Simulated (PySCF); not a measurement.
# O4Si4: levels of theory, part 2 of 4

The task, for O4Si4: compare levels of theory; the runs are relaxation and vibrations and intensities.

PySCF 2.14.0; relaxation, pbe, def2-tzvp, and further levels as typed in the inputs.

## (3) Vibrations and intensities: vibrations and intensities, pbe, def2-tzvp

It takes the final geometry of step 2.

The input, run.py:

```python
from pyscf import gto, dft
from pyscf.hessian import thermo
import numpy as np
mol = gto.M(atom="mol.xyz", basis="def2-tzvp", charge=1, spin=1, verbose=4)
mf = dft.UKS(mol, xc="pbe").density_fit().run(conv_tol=1e-9)
for i in range(6):  # look for a lower solution of the same spin
    mo, _, ok, _ = mf.stability(return_status=True)
    if ok: break
    mf.kernel(mf.make_rdm1(mo, mf.mo_occ))
print(f"converged SCF energy = {mf.e_tot:.10f}, stable: {ok}")
mol.verbose = 0; x = mol.atom_coords(); n = x.size; h = np.zeros((n, n + 3))
def point(d):
    m = mol.set_geom_(x + d.reshape(-1, 3), unit="Bohr", inplace=False); s = dft.UKS(m, xc="pbe").density_fit()
    s.grids.level = 4
    s.run(mf.make_rdm1(), conv_tol=1e-10); g = s.nuc_grad_method(); g.grid_response = True
    return np.append(g.kernel(), s.dip_moment(unit="AU", verbose=0))
for k in range(n): d = np.zeros(n); d[k] = 0.01; h[k] = (point(d) - point(-d)) / 0.02
H = (h[:, :n] + h[:, :n].T) / 2
f = thermo.harmonic_analysis(mol, H.reshape(mol.natm, 3, mol.natm, 3).transpose(0, 2, 1, 3))
print("harmonic vibrations: frequency (1/cm), infrared intensity (km/mol)")
for w, q in zip(f["freq_wavenumber"], f["norm_mode"]): t = q.ravel() @ h[:, n:]; print(f"  {w.real - w.imag:9.2f} {974.88 * t @ t:9.2f}")
```

Started as:

```
python run.py
```

Standard output:

```text
[INPUT] num. atoms = 8
[INPUT] num. electrons = 87
[INPUT] charge = 1
[INPUT] spin (= nelec alpha-beta = 2S) = 1
[INPUT] symmetry False subgroup None
[INPUT] Mole.unit = angstrom
[INPUT] Symbol           X                Y                Z      unit          X                Y                Z       unit  Magmom
[INPUT]  1 Si     2.156478270000  -0.011631490000  -0.572368050000 AA    4.075153323876  -0.021980330521  -1.081618856951 Bohr   0.0
[INPUT]  2 O      1.350701000000   1.335123490000   0.010177880000 AA    2.552454966176   2.523017738573   0.019233405729 Bohr   0.0
[INPUT]  3 Si     0.010121490000   2.156619850000   0.581797180000 AA    0.019126844073   4.075420871301   1.099437330244 Bohr   0.0
[INPUT]  4 O     -1.337505580000   1.355553500000  -0.003636900000 AA   -2.527519236278   2.561624862196  -0.006872744942 Bohr   0.0
[INPUT]  5 Si    -2.158141560000   0.019495190000  -0.588788420000 AA   -4.078296486442   0.036840569846  -1.112648859115 Bohr   0.0
[INPUT]  6 O     -1.358553260000  -1.332186910000  -0.012042920000 AA   -2.567293587035  -2.517468406631  -0.022757820540 Bohr   0.0
[INPUT]  7 Si    -0.021767260000  -2.158175670000   0.564539660000 AA   -0.041134159882  -4.078360945000   1.066825343855 Bohr   0.0
[INPUT]  8 O      1.327706780000  -1.351497180000  -0.009045420000 AA    2.509002187928  -2.553959528322  -0.017093366482 Bohr   0.0

nuclear repulsion = 651.793669060009
number of shells = 96
number of NR pGTOs = 436
number of NR cGTOs = 272
basis = def2-tzvp
ecp = {}

******** <class 'pyscf.df.df_jk.DFUKS'> ********
method = DFUKS
initial guess = minao
damping factor = 0
level_shift factor = 0
DIIS = <class 'pyscf.scf.diis.CDIIS'>
diis_start_cycle = 1
diis_space = 8
diis_damp = 0
SCF conv_tol = 1e-09
SCF conv_tol_grad = None
SCF max_cycles = 50
direct_scf = False
number electrons alpha = 44  beta = 43
XC library pyscf.dft.libxc version 7.0.0
    S. Lehtola, C. Steigemann, M. J.T. Oliveira, and M. A.L. Marques.,  SoftwareX 7, 1–5 (2018)
XC functionals = pbe
    J. P. Perdew, K. Burke, and M. Ernzerhof.,  Phys. Rev. Lett. 77, 3865 (1996)
    J. P. Perdew, K. Burke, and M. Ernzerhof.,  Phys. Rev. Lett. 78, 1396 (1997)
    J. P. Perdew, K. Burke, and M. Ernzerhof.,  Phys. Rev. Lett. 77, 3865 (1996)
    J. P. Perdew, K. Burke, and M. Ernzerhof.,  Phys. Rev. Lett. 78, 1396 (1997)
radial grids:
    Treutler-Ahlrichs [JCP 102, 346 (1995); DOI:10.1063/1.469408] (M4) radial grids

becke partition: Becke, JCP 88, 2547 (1988); DOI:10.1063/1.454033
pruning grids: <function nwchem_prune at 0x7ee9fff6dc60>
grids dens level: 3
symmetrized grids: False
atomic radii adjust function: <function treutler_atomic_radii_adjust at 0x7ee9fff6e980>
small_rho_cutoff = 0
Set gradient conv threshold to 3.16228e-05
tot grids = 133048
init E= -1459.17349288751
[... the frontier-level lines of each cycle are left out ...]


cycle= 1 E= -1457.59210471362  delta_E= 1.58  |g|= 1.23  |ddm|= 1.99
cycle= 2 E= -1452.97839275467  delta_E= 4.61  |g|= 3.24  |ddm|= 2.25
cycle= 3 E= -1458.0695646109  delta_E= -5.09  |g|= 0.309  |ddm|= 1.94
cycle= 4 E= -1458.11373733849  delta_E= -0.0442  |g|= 0.115  |ddm|= 0.404
cycle= 5 E= -1458.11425671685  delta_E= -0.000519  |g|= 0.088  |ddm|= 0.274
cycle= 6 E= -1458.11841615403  delta_E= -0.00416  |g|= 0.0521  |ddm|= 0.293
cycle= 7 E= -1458.12084261543  delta_E= -0.00243  |g|= 0.0076  |ddm|= 0.131
cycle= 8 E= -1458.12088338387  delta_E= -4.08e-05  |g|= 0.00462  |ddm|= 0.0273
cycle= 9 E= -1458.12090304827  delta_E= -1.97e-05  |g|= 0.00163  |ddm|= 0.014
cycle= 10 E= -1458.1209017444  delta_E= 1.3e-06  |g|= 0.00218  |ddm|= 0.00754
cycle= 11 E= -1458.12090610274  delta_E= -4.36e-06  |g|= 0.000541  |ddm|= 0.00597
cycle= 12 E= -1458.1209064207  delta_E= -3.18e-07  |g|= 0.000454  |ddm|= 0.00168
cycle= 13 E= -1458.12090657556  delta_E= -1.55e-07  |g|= 0.00018  |ddm|= 0.000795
cycle= 14 E= -1458.12090660497  delta_E= -2.94e-08  |g|= 0.000144  |ddm|= 0.000538
cycle= 15 E= -1458.1209066137  delta_E= -8.74e-09  |g|= 0.000104  |ddm|= 0.000431
cycle= 16 E= -1458.12090661968  delta_E= -5.97e-09  |g|= 7.61e-05  |ddm|= 0.000296
cycle= 17 E= -1458.12090662347  delta_E= -3.79e-09  |g|= 2.16e-05  |ddm|= 0.000164
cycle= 18 E= -1458.12090662373  delta_E= -2.67e-10  |g|= 1.7e-05  |ddm|= 9.56e-05
Extra cycle  E= -1458.12090661729  delta_E= 6.45e-09  |g|= 7.57e-05  |ddm|= 0.000252
converged SCF energy = -1458.12090661729  <S^2> = 0.7542711  2S+1 = 2.0042666
uhf_internal: lowest eigs of H = [0.79589727 0.79828322 0.80218175]
<class 'pyscf.df.df_jk.DFUKS'> wavefunction is stable in the internal stability analysis
converged SCF energy = -1458.1209066173, stable: True
harmonic vibrations: frequency (1/cm), infrared intensity (km/mol)
      58.15      0.00
      70.21      0.00
      73.01      0.00
     128.13      1.18
     128.19      1.24
     129.61      0.65
     239.37      9.05
     239.62      9.02
     259.28     21.58
     408.92      0.00
     517.80      0.01
     537.86     32.66
     538.11     32.70
     599.51      0.00
     768.84      2.28
     768.90      2.28
     771.95      0.00
     869.19     22.39
```

Wall time 56 min (2 threads of Intel Xeon Platinum 8375C at 2.90GHz (Ice Lake), shared host).

Harmonic frequencies from the force constants, with isotope-averaged masses (PySCF's default) and rigid motions projected out (i: imaginary):

```csv
mode,cm⁻¹,IR (km/mol)
1,58,0.0
2,70,0.0
3,73,0.0
4,128,1.2
5,128,1.2
6,130,0.7
7,239,9.1
8,240,9.0
9,259,21.6
10,409,0.0
11,518,0.0
12,538,32.7
13,538,32.7
14,600,0.0
15,769,2.3
16,769,2.3
17,772,0.0
18,869,22.4
```

(Continued in part 3 of 4.)
